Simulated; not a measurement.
# Ti3C2: other elements on the same sites

What happens to the structure of Ti3C2 under C → Pb, Ti → Zr? Each swap replaces an element on all its sites; cell and atoms are relaxed again.

Method: DFT PBEsol, scalar-relativistic, plane waves, PAW.

1 further run of the same task is left out (set aside as unsound or not needed). Runs told in other sessions of the task aren't counted.

### 1 The system as given

It takes space group P6_3/mmc (No. 194, hexagonal). The conventional cell has a = 3.042 Å, b = 3.042 Å, c = 14.985 Å, α = 90.00°, β = 90.00°, γ = 120.00°. Around Ti (site symmetry 3m) lie 3 C at 2.05 Å. Around Ti (site symmetry -3m) lie 6 C at 2.18 Å. C (site symmetry 3m) has 6 Ti at 2.05 to 2.18 Å in its first shell of neighbours.

As a file:

```xyz
10
Lattice="3.0421 0.0000 0.0000 -1.5210 2.6345 0.0000 0.0000 0.0000 14.9846" Properties=species:S:1:pos:R:3 pbc="T T T"
Ti    0.0000    1.7564   12.6439
Ti    1.5210    0.8782    5.1516
Ti    1.5210    0.8782    2.3407
Ti    0.0000    1.7564    9.8331
Ti    0.0000    0.0000    0.0000
Ti    0.0000    0.0000    7.4923
C     1.5210    0.8782   13.7017
C     0.0000    1.7564    6.2094
C     1.5210    0.8782    8.7753
C     0.0000    1.7564    1.2830
```

It goes back to an entry of the Materials Project, which need not be the stable form.

It is the result of an earlier relaxation at this level (volume 12.01 Å³/atom; gap on the mesh: none (metal)).

### 2 Swap C → Pb, Ti → Zr

The start of Zr3Pb2: fractional positions of relaxed Ti3C2, cell scaled by 1.191, a guess from tabulated radii.

### 3 Probe: one point at the start (Zr3Pb2)

input.yaml

```yaml
crystal:
  lattice:
    - [3.6235650969, 0.0, 0.0]
    - [-1.8117825485, 3.1380994262, 0.0]
    - [0.0, 0.0, 17.8488649881]
  atoms:
    - { symbol: Zr, position: [0.3333333333, 0.6666666667, 0.8437914628] }
    - { symbol: Zr, position: [0.6666666667, 0.3333333333, 0.3437914628] }
    - { symbol: Zr, position: [0.6666666667, 0.3333333333, 0.1562085372] }
    - { symbol: Zr, position: [0.3333333333, 0.6666666667, 0.6562085372] }
    - { symbol: Zr, position: [0.0, 0.0, 0.0] }
    - { symbol: Zr, position: [0.0, 0.0, 0.5] }
    - { symbol: Pb, position: [0.6666666667, 0.3333333333, 0.9143810498] }
    - { symbol: Pb, position: [0.3333333333, 0.6666666667, 0.4143810498] }
    - { symbol: Pb, position: [0.6666666667, 0.3333333333, 0.5856189502] }
    - { symbol: Pb, position: [0.3333333333, 0.6666666667, 0.0856189502] }
basis:
  ecutwfc: 420
kpoints:
  mp_grid: { grid: [6, 6, 1] }
hamiltonian:
  xc: pbesol
scf:
  occupations: { method: gaussian, width: 0.1 }
output:
  forces: true
  stress: true
  eigenvalues: true
```

Launch:

```
> dft run input.yaml --threads 2 --pin off --max-ram 5120MiB --backend cpu --events-out ev --progress --plain --runs-dir out
```

Output, cut to the lines that bear on the results:

```text
[...]
SCF converged after 7 iterations
Free energy (F): -71771.643490 eV
[...]
E sigma→0 (E₀):  -71771.632453 eV
Entropy (-TS):   -0.022075 eV (-2.207 meV/atom)
Fermi energy:    16.467011 eV
[...]
--- Forces (eV/Å), atoms counted from 1 ---
  atom   1  Zr     0.00000000    -0.00000000    -8.65047625
  atom   2  Zr     0.00000000     0.00000000    -8.65047625
  atom   3  Zr     0.00000000     0.00000000     8.65047625
  atom   4  Zr    -0.00000000    -0.00000000     8.65047625
  atom   5  Zr    -0.00000000     0.00000000     0.00000000
  atom   6  Zr    -0.00000000     0.00000000     0.00000000
  atom   7  Pb     0.00000000     0.00000000     2.31369624
  atom   8  Pb    -0.00000000    -0.00000000     2.31369624
[...]
--- Stress (GPa, compression-positive) ---
       71.975844      -0.000000       0.000000
        0.000000      71.975844       0.000000
        0.000000       0.000000      57.931315
  P = ⅓ Tr σ = 67.2943 GPa (672.943 kbar)
--- Band table (eV; the first three rows and the last of 7) ---
[...]
```

It took 2 s on 2 threads of Intel Xeon 6975P-C (Granite Rapids), shared host; peak memory 0.62 GiB.

From the probe: pressure 67.3 GPa, largest force 8.65 eV/Å, gap on this mesh none (metal). Stress or forces are large, so a loose relaxation on a coarse mesh comes first.

### 4 Rough relaxation on the coarse mesh (Zr3Pb2)

input.yaml, as its differences from that of step 3:

```diff
@@ -28 +28,6 @@
   eigenvalues: true
+relax:
+  adjacent_minimum: "off"
+  f_tol: 0.05
+  max_steps: 60
+  cell: { stress_tol: 0.5 }
```

Launch:

```
> dft run input.yaml --threads 2 --pin off --max-ram 5120MiB --backend cpu --events-out ev --progress --plain --runs-dir out
```

Output:

```text
Warning: RAYON_NUM_THREADS=2 ignored (pool sized by the plan → 2); use --threads N
Engine: dft, x86_64-unknown-linux-gnu
Pseudopotentials: kind: paw
Pseudopotential: Zr, paw, valence charge 12, recommended cutoff 420 eV (normal), Zr.paw
Pseudopotential: Pb, paw, valence charge 14, recommended cutoff 420 eV (normal), Pb.paw
Functional definition: PBEsol
  exchange = pbesol_x
  correlation = pbesol_c
Crystal: 10 atoms, lattice volume = 202.961 Å³
Basis set: ecut = 420 eV, 3911 PW (Γ), exchange–correlation on 50×50×240 points (8 copies of the dense FFT grid, shifted against one another)
Bands: 77, of which v1, the nominal top of the filled ones, is band 64 counted from 1 (63 counted from 0)
Symmetry: 24 space group operations
Space group: P63/mmc (ITA 194), of the structure as read, at distance tolerance 5.9e-5 Å
k-points: 7 of 36
Non-local potential: Zr, projectors of the file, l = 0: 3, l = 1: 2, l = 2: 2, l = 3: 2
Non-local potential: Pb, projectors of the file, l = 0: 2, l = 1: 2, l = 2: 2, l = 3: 2
PAW form: soft (Blöchl's): semilocal exchange-correlation on the pseudo side does not see the compensation charge
PAW frozen core: Zr, regenerated for the run's functional, and the local potential with it (the file was generated under x = pbe(κ = 0.804, μ = 0.2195149727645171), c = pbe(β = 0.06672455060314922))
PAW frozen core: Pb, regenerated for the run's functional, and the local potential with it (the file was generated under x = pbe(κ = 0.804, μ = 0.2195149727645171), c = pbe(β = 0.06672455060314922))
PAW one-centre angular grid: Zr, 590 points (default); XC on 64 Gauss nodes
PAW one-centre angular grid: Pb, 590 points (default); XC on 64 Gauss nodes
Initial density: superposition of atomic densities (neutral atoms: chi_scale 0, normalization atom), corrected by the library's trained network
Initial wavefunctions: pseudopotential atomic-orbital guess
Functional: x = pbesol(κ = 0.804, μ = 0.12345679012345678), c = pbesol(β = 0.046)
SCF iter   1: F=—  HF=-71771.651400 eV  |F-HF|=—  |Δ(HF+E_count)|=         —  Δρ=5.54e-3  dr2=6.42e-2  ethr=1.77e-3  ⟨swp⟩=9.0  Hψ=2709  notcnv=0
preconditioner: auto → Resta (q_TF=auto, 2.527 Å⁻¹)  ε∞=3.6  [insulator: Δε(μ)=0.329 eV  Ē_g=17.447 eV  σ=0.100 eV  W_gap=0.60  n_scr=68 (ndim 8)  ℏωp=28.1 eV  f_vac=0.000  D(μ)=4.37/eV (n_scr^D=10)  ε∞_Penn≈3.6]
SCF iter   2: F=—  HF=-71771.644811 eV  |F-HF|=—  |Δ(HF+E_count)|=   6.59e-3  Δρ=2.96e-3  dr2=1.40e-2  ethr=5.02e-5  ⟨swp⟩=2.0  Hψ=812  notcnv=0  defer=12
SCF iter   3: F=—  HF=-71771.643531 eV  |F-HF|=—  |Δ(HF+E_count)|=   1.28e-3  Δρ=7.25e-4  dr2=2.41e-3  ethr=1.10e-5  ⟨swp⟩=2.4  Hψ=814  notcnv=0  defer=12
SCF iter   4: F=—  HF=-71771.643361 eV  |F-HF|=—  |Δ(HF+E_count)|=   1.70e-4  Δρ=1.73e-4  dr2=1.34e-4  ethr=1.88e-6  ⟨swp⟩=2.6  Hψ=683  notcnv=0  defer=12
SCF iter   5: F=—  HF=-71771.643360 eV  |F-HF|=—  |Δ(HF+E_count)|=   1.25e-6  Δρ=6.25e-5  dr2=1.20e-5  ethr=1.05e-7  ⟨swp⟩=2.6  Hψ=641  notcnv=0  defer=12
SCF iter   6: F=—  HF=-71771.643490 eV  |F-HF|=—  |Δ(HF+E_count)|=   1.30e-4  Δρ=1.14e-5  dr2=5.23e-7  ethr=9.40e-9  ⟨swp⟩=2.6  Hψ=777  notcnv=0  defer=12
SCF iter   7: F=-71771.643490 eV  HF=-71771.643490 eV  |F-HF|=3.22e-9  |Δ(HF+E_count)|=   4.04e-8  Δρ=2.39e-6  dr2=1.25e-8  ethr=7.81e-11  ⟨swp⟩=14.6  Hψ=3141  notcnv=0
SCF 1 converged in 7 iterations: F = -71771.643490 eV  dr2 = 1.25e-8
relax step   1: F+E_penalty+E_count = -71771.64349023 eV  Δ(F+E_penalty+E_count) = +0.000e0 eV  max|allowed force component| = 8.650e0 eV/Å  Δτ_max = 0.0000 Å  P = +67.294 GPa  Ω = 202.961 Å³  (7 SCF iters, dr2 threshold 1.00e-7 eV, accepted)
[... from here on, the SCF cycles and remarks between the steps are left out ...]
relax step   2: F+E_penalty+E_count = -71783.15593475 eV  Δ(F+E_penalty+E_count) = -1.151e1 eV  max|allowed force component| = 3.692e0 eV/Å  Δτ_max = 0.1479 Å  P = +25.264 GPa  Ω = 231.941 Å³  energy of the carried Pulay correction = -6.978e-3 eV  (8 SCF iters, dr2 threshold 1.00e-6 eV, accepted)
relax step   3: F+E_penalty+E_count = -71786.77776843 eV  Δ(F+E_penalty+E_count) = -3.622e0 eV  max|allowed force component| = 1.617e0 eV/Å  Δτ_max = 0.1968 Å  P = +10.097 GPa  Ω = 244.699 Å³  energy of the carried Pulay correction = -9.766e-3 eV  (8 SCF iters, dr2 threshold 1.00e-6 eV, accepted)
relax step   4: F+E_penalty+E_count = -71787.89730379 eV  Δ(F+E_penalty+E_count) = -1.120e0 eV  max|allowed force component| = 3.723e-1 eV/Å  Δτ_max = 0.1948 Å  P = +2.961 GPa  Ω = 250.441 Å³  energy of the carried Pulay correction = -1.097e-2 eV  (8 SCF iters, dr2 threshold 1.00e-6 eV, accepted)
relax step   5: F+E_penalty+E_count = -71788.19279432 eV  Δ(F+E_penalty+E_count) = -2.955e-1 eV  max|allowed force component| = 3.879e-1 eV/Å  Δτ_max = 0.0460 Å  P = +0.911 GPa  Ω = 251.661 Å³  energy of the carried Pulay correction = -1.122e-2 eV  (6 SCF iters, dr2 threshold 1.00e-6 eV, accepted)
relax step   6: F+E_penalty+E_count = -71788.44290298 eV  Δ(F+E_penalty+E_count) = -2.501e-1 eV  max|allowed force component| = 2.121e-1 eV/Å  Δτ_max = 0.0130 Å  P = -0.766 GPa  Ω = 253.625 Å³  energy of the carried Pulay correction = -1.163e-2 eV  (6 SCF iters, dr2 threshold 1.00e-6 eV, accepted)
relax step   7: F+E_penalty+E_count = -71788.80313868 eV  Δ(F+E_penalty+E_count) = -3.602e-1 eV  max|allowed force component| = 2.236e-1 eV/Å  Δτ_max = 0.0589 Å  P = -1.848 GPa  Ω = 249.437 Å³  energy of the carried Pulay correction = -1.076e-2 eV  (7 SCF iters, dr2 threshold 1.00e-6 eV, accepted)
relax step   8: F+E_penalty+E_count = -71789.22892429 eV  Δ(F+E_penalty+E_count) = -4.258e-1 eV  max|allowed force component| = 3.577e-1 eV/Å  Δτ_max = 0.0596 Å  P = -2.658 GPa  Ω = 243.286 Å³  energy of the carried Pulay correction = -9.465e-3 eV  (7 SCF iters, dr2 threshold 1.00e-6 eV, accepted)
relax step   9: F+E_penalty+E_count = -71789.62697733 eV  Δ(F+E_penalty+E_count) = -3.981e-1 eV  max|allowed force component| = 8.294e-1 eV/Å  Δτ_max = 0.0198 Å  P = -1.395 GPa  Ω = 232.660 Å³  energy of the carried Pulay correction = -7.140e-3 eV  (7 SCF iters, dr2 threshold 1.00e-6 eV, accepted)
relax step  10: F+E_penalty+E_count = -71789.51910675 eV  Δ(F+E_penalty+E_count) = +1.079e-1 eV  max|allowed force component| = 7.971e-1 eV/Å  Δτ_max = 0.0618 Å  P = +0.086 GPa  Ω = 223.325 Å³  energy of the carried Pulay correction = -5.002e-3 eV  (7 SCF iters, dr2 threshold 1.00e-6 eV, rejected (line search))
relax step  11: F+E_penalty+E_count = -71789.66813705 eV  Δ(F+E_penalty+E_count) = -4.116e-2 eV  max|allowed force component| = 7.047e-1 eV/Å  Δτ_max = 0.0627 Å  P = +2.320 GPa  Ω = 226.953 Å³  energy of the carried Pulay correction = -5.844e-3 eV  (8 SCF iters, accepted)
relax step  12: F+E_penalty+E_count = -71789.79921169 eV  Δ(F+E_penalty+E_count) = -1.311e-1 eV  max|allowed force component| = 4.982e-2 eV/Å  Δτ_max = 0.0226 Å  P = +0.007 GPa  Ω = 227.962 Å³  energy of the carried Pulay correction = -6.076e-3 eV  (6 SCF iters, dr2 threshold 1.00e-6 eV, accepted)
relax step  13: F+E_penalty+E_count = -71789.80203468 eV  Δ(F+E_penalty+E_count) = -2.823e-3 eV  max|allowed force component| = 1.486e-2 eV/Å  Δτ_max = 0.0035 Å  P = +0.001 GPa  Ω = 227.410 Å³  energy of the carried Pulay correction = -5.949e-3 eV  (6 SCF iters, dr2 threshold 6.71e-7 eV, accepted)
relax step  14: F+E_penalty+E_count = -71790.67579481 eV  Δ(F+E_penalty+E_count) = -8.738e-1 eV  max|allowed force component| = 4.830e-2 eV/Å  Δτ_max = 0.0000 Å  P = +4.237 GPa  Ω = 227.410 Å³  stress off target by 1.18e1 GPa  SCF on the basis re-selected at this cell (its energy is not comparable with the rows above)  (7 SCF iters)
relax step  15: F+E_penalty+E_count = -71791.09319910 eV  Δ(F+E_penalty+E_count) = -4.174e-1 eV  max|allowed force component| = 3.145e-2 eV/Å  Δτ_max = 0.0074 Å  P = +0.848 GPa  Ω = 233.743 Å³  energy of the carried Pulay correction = -8.248e-4 eV  (7 SCF iters, dr2 threshold 1.00e-6 eV, accepted)
relax step  16: F+E_penalty+E_count = -71791.20674059 eV  Δ(F+E_penalty+E_count) = -1.135e-1 eV  max|allowed force component| = 1.133e-1 eV/Å  Δτ_max = 0.0054 Å  P = -0.765 GPa  Ω = 237.520 Å³  energy of the carried Pulay correction = -1.381e-3 eV  (7 SCF iters, dr2 threshold 1.00e-6 eV, accepted)
relax step  17: F+E_penalty+E_count = -71791.20563633 eV  Δ(F+E_penalty+E_count) = +1.104e-3 eV  max|allowed force component| = 1.281e-1 eV/Å  Δτ_max = 0.0154 Å  P = +0.828 GPa  Ω = 233.761 Å³  energy of the carried Pulay correction = -8.794e-4 eV  (7 SCF iters, dr2 threshold 1.00e-6 eV, rejected (line search))
relax step  18: F+E_penalty+E_count = -71791.21474267 eV  Δ(F+E_penalty+E_count) = -8.002e-3 eV  max|allowed force component| = 4.029e-3 eV/Å  Δτ_max = 0.0080 Å  P = -0.019 GPa  Ω = 235.706 Å³  energy of the carried Pulay correction = -1.133e-3 eV  (7 SCF iters, accepted)
relax step  19: F+E_penalty+E_count = -71791.21605464 eV  Δ(F+E_penalty+E_count) = -1.312e-3 eV  max|allowed force component| = 4.056e-3 eV/Å  Δτ_max = 0.0000 Å  P = -0.023 GPa  Ω = 235.706 Å³  stress off target by 3.93e-2 GPa  SCF on the basis re-selected at this cell (its energy is not comparable with the rows above)  (6 SCF iters)
basis re-selected at this cell: Δ(F+E_penalty+E_count) = -1.312e-3 eV, ΔP = -0.004 GPa vs the last step (what re-selecting the basis moved, of the pressure what is left beyond the Pulay correction that the steps carried, after the strain that the cell walked since its last selection, with what the two solves' SCF thresholds leave and, on support functions, any second-order correction that the steps lacked; it is no measure of the basis error at this ecutwfc). This SCF's stress stands 3.93e-2 GPa from its target on what of the cell is left free (relax.cell.stress_tol is 5.00e-1 GPa) and its largest allowed force component is 4.06e-3 eV/Å (relax.f_tol is 5.00e-2 eV/Å): within both
SCF converged after 6 iterations
Free energy (F): -71791.216055 eV
Harris-Foulkes:  -71791.216055 eV  (|F-HF|=1.46e-11)
Internal energy: -71791.186716 eV  (E = F + TS)
E sigma→0 (E₀):  -71791.201385 eV
Entropy (-TS):   -0.029338 eV (-2.934 meV/atom)
Fermi energy:    14.103776 eV
--- Per-component energies (eV) ---
  E_band       = -554.348437
  E_kinetic    = 3170.158688
  E_local      = -7628.072707  (includes V_loc(G=0)·N_el)
  E_nonlocal   = 1902.702145
  E_hartree    = 2765.772150
  E_xc         = -1839.158304
  E_vxc        = -1674.756953  (∫ρ·V_xc dr)
  E_paw        = -58438.248510  (= ΣΔE_a)
  E_vpaw       = -1855.924214  (= ΣTr[D̂ρ^β])
  E_aug_tail   = 0.000325  (compensation charges beyond the density's cutoff)
  E_ewald      = -11725.583291
  E_core_change = 1.242789  (= ΣΔE_core)
  E_smearing   = -0.029338  (= −TS)
  E_closure    = 0.000000  (closes the sum)
  Σ components = -71791.216055   (vs F -71791.216055, Δ=0.00e0)
--- Forces (eV/Å), atoms counted from 1 ---
  atom   1  Zr    -0.00000000     0.00000000    -0.00142408
  atom   2  Zr     0.00000000    -0.00000000    -0.00142408
  atom   3  Zr     0.00000000    -0.00000000     0.00142408
  atom   4  Zr    -0.00000000     0.00000000     0.00142408
  atom   5  Zr     0.00000000    -0.00000000     0.00000000
  atom   6  Zr     0.00000000    -0.00000000    -0.00000000
  atom   7  Pb     0.00000000     0.00000000     0.00405620
  atom   8  Pb    -0.00000000    -0.00000000     0.00405620
  atom   9  Pb     0.00000000     0.00000000    -0.00405620
  atom  10  Pb    -0.00000000    -0.00000000    -0.00405620
  max |Σ_I F_I| component: 2.66e-17 eV/Å
--- Stress (GPa, compression-positive) ---
       -0.039296       0.000000      -0.000000
        0.000000      -0.039296      -0.000000
       -0.000000      -0.000000       0.009111
  P = ⅓ Tr σ = -0.0232 GPa (-0.232 kbar)
--- Band table (eV; the first three rows and the last of 7) ---
  k-point 0: bands = ["-34.8335", "-34.8335", "-34.6034", "-34.6034", "-34.5400", "-34.5400", "-13.0512", "-13.0498", "-13.0193", "-13.0177", "-12.4926", "-12.4926", "-12.4926", "-12.4926", "-12.4799", "-12.4798", "-12.2584", "-12.2584", "-12.2584", "-12.2584", "-12.2075", "-12.2075", "-12.2075", "-12.2075", "-3.0550", "-3.0549", "-3.0511", "-3.0510", "-3.0364", "-3.0364", "-3.0364", "-3.0364", "-3.0345", "-3.0345", "-3.0345", "-3.0345", "-2.6768", "-2.6768", "-2.6768", "-2.6768", "-2.6734", "-2.6734", "-2.6733", "-2.6733", "2.2435", "2.2652", "2.5296", "2.5559", "8.5070", "8.8066", "9.3103", "10.0680", "10.6310", "11.4759", "12.0304", "12.6044", "12.7354", "12.9266", "13.4141", "13.4300", "14.9949", "14.9949", "15.0050", "15.0050", "15.2171", "15.2171", "15.2347", "15.2347", "15.5575", "15.5575", "15.5651", "15.5651", "16.7165", "16.7165", "16.7441", "16.7441", "16.9215"]
[... 3 lines left out ...]
--- Relaxed structure (17 steps of the walk, 15 accepted, 2 SCFs on fresh bases) ---
  F+E_penalty+E_count = -71791.21605464 eV   max|allowed force component| = 4.056e-3 eV/Å   (the final SCF, on the basis selected at the relaxed cell)
  cell:  # Å, volume = 235.7058 Å³
    - [3.223909478752837, 2.5683538381525424e-11, 0.0]
    - [-1.611954739398661, 2.7919875080885634, 0.0]
    - [0.0, 0.0, 26.186292195513172]
  atoms:
    - { symbol: Zr, position: [0.33333333333333326, 0.6666666666666666, 0.8061084316622215] }
    - { symbol: Zr, position: [0.6666666666666667, 0.3333333333333333, 0.30610843166222146] }
    - { symbol: Zr, position: [0.6666666666666667, 0.3333333333333333, 0.19389156833777854] }
    - { symbol: Zr, position: [0.33333333333333326, 0.6666666666666666, 0.6938915683377788] }
    - { symbol: Zr, position: [3.0594796398285085e-34, 2.991921719473738e-34, -3.7903931487072807e-19] }
    - { symbol: Zr, position: [1.0407774933402582e-34, 2.9407779728367684e-34, 0.5000000000000001] }
    - { symbol: Pb, position: [0.6666666666666667, 0.3333333333333333, 0.9027064328073837] }
    - { symbol: Pb, position: [0.33333333333333326, 0.6666666666666666, 0.40270643280738305] }
    - { symbol: Pb, position: [0.6666666666666667, 0.3333333333333333, 0.5972935671926171] }
    - { symbol: Pb, position: [0.33333333333333326, 0.6666666666666666, 0.09729356719261686] }
```

Run time: 43 s. Hardware: 2 threads of Intel Xeon 6975P-C (Granite Rapids), shared host; peak memory 0.69 GiB.

The steps of the relaxation:

```
step  E - E(step 1) (eV/cell)  largest force component (eV/Å)  pressure (GPa)  volume (Å³)
   1                   0.0000                          8.6505           67.29       202.96
   2                 -11.5124                          3.6916           25.26       231.94
   3                 -15.1343                          1.6171           10.10       244.70
   4                 -16.2538                          0.3723            2.96       250.44
   5                 -16.5493                          0.3879            0.91       251.66
   6                 -16.7994                          0.2121           -0.77       253.63
   7                 -17.1596                          0.2236           -1.85       249.44
   8                 -17.5854                          0.3577           -2.66       243.29
   9                 -17.9835                          0.8294           -1.40       232.66
  10                 -17.8756                          0.7971            0.09       223.33
  11                 -18.0246                          0.7047            2.32       226.95
  12                 -18.1557                          0.0498            0.01       227.96
  13                 -18.1585                          0.0149            0.00       227.41
  14                 -19.0323                          0.0483            4.24       227.41
  15                 -19.4497                          0.0314            0.85       233.74
  16                 -19.5633                          0.1133           -0.77       237.52
  17                 -19.5621                          0.1281            0.83       233.76
  18                 -19.5713                          0.0040           -0.02       235.71
  19                 -19.5726                          0.0041           -0.02       235.71
```

Step 1 is the start. Steps 14, 19 each repeat the geometry before them on a plane-wave basis chosen anew, so the energy can jump there without any move. Steps 10, 17 were tried and not accepted.

|  | before | after | change |
| --- | --- | --- | --- |
| a (Å) | 3.624 | 3.224 | -11.0 % |
| b (Å) | 3.624 | 3.224 | -11.0 % |
| c (Å) | 17.849 | 26.186 | +46.7 % |
| volume (Å³/atom) | 20.30 | 23.57 | +16.1 % |
| shortest distance (Å) | 2.442 | 2.939 | +20.3 % |
| space group (0.01 Å) | P6_3/mmc | P6_3/mmc | same |

The run keeps the 24 symmetry operations of the start, so it could not have lowered the symmetry.

(Part 1 of 2 ends here.)
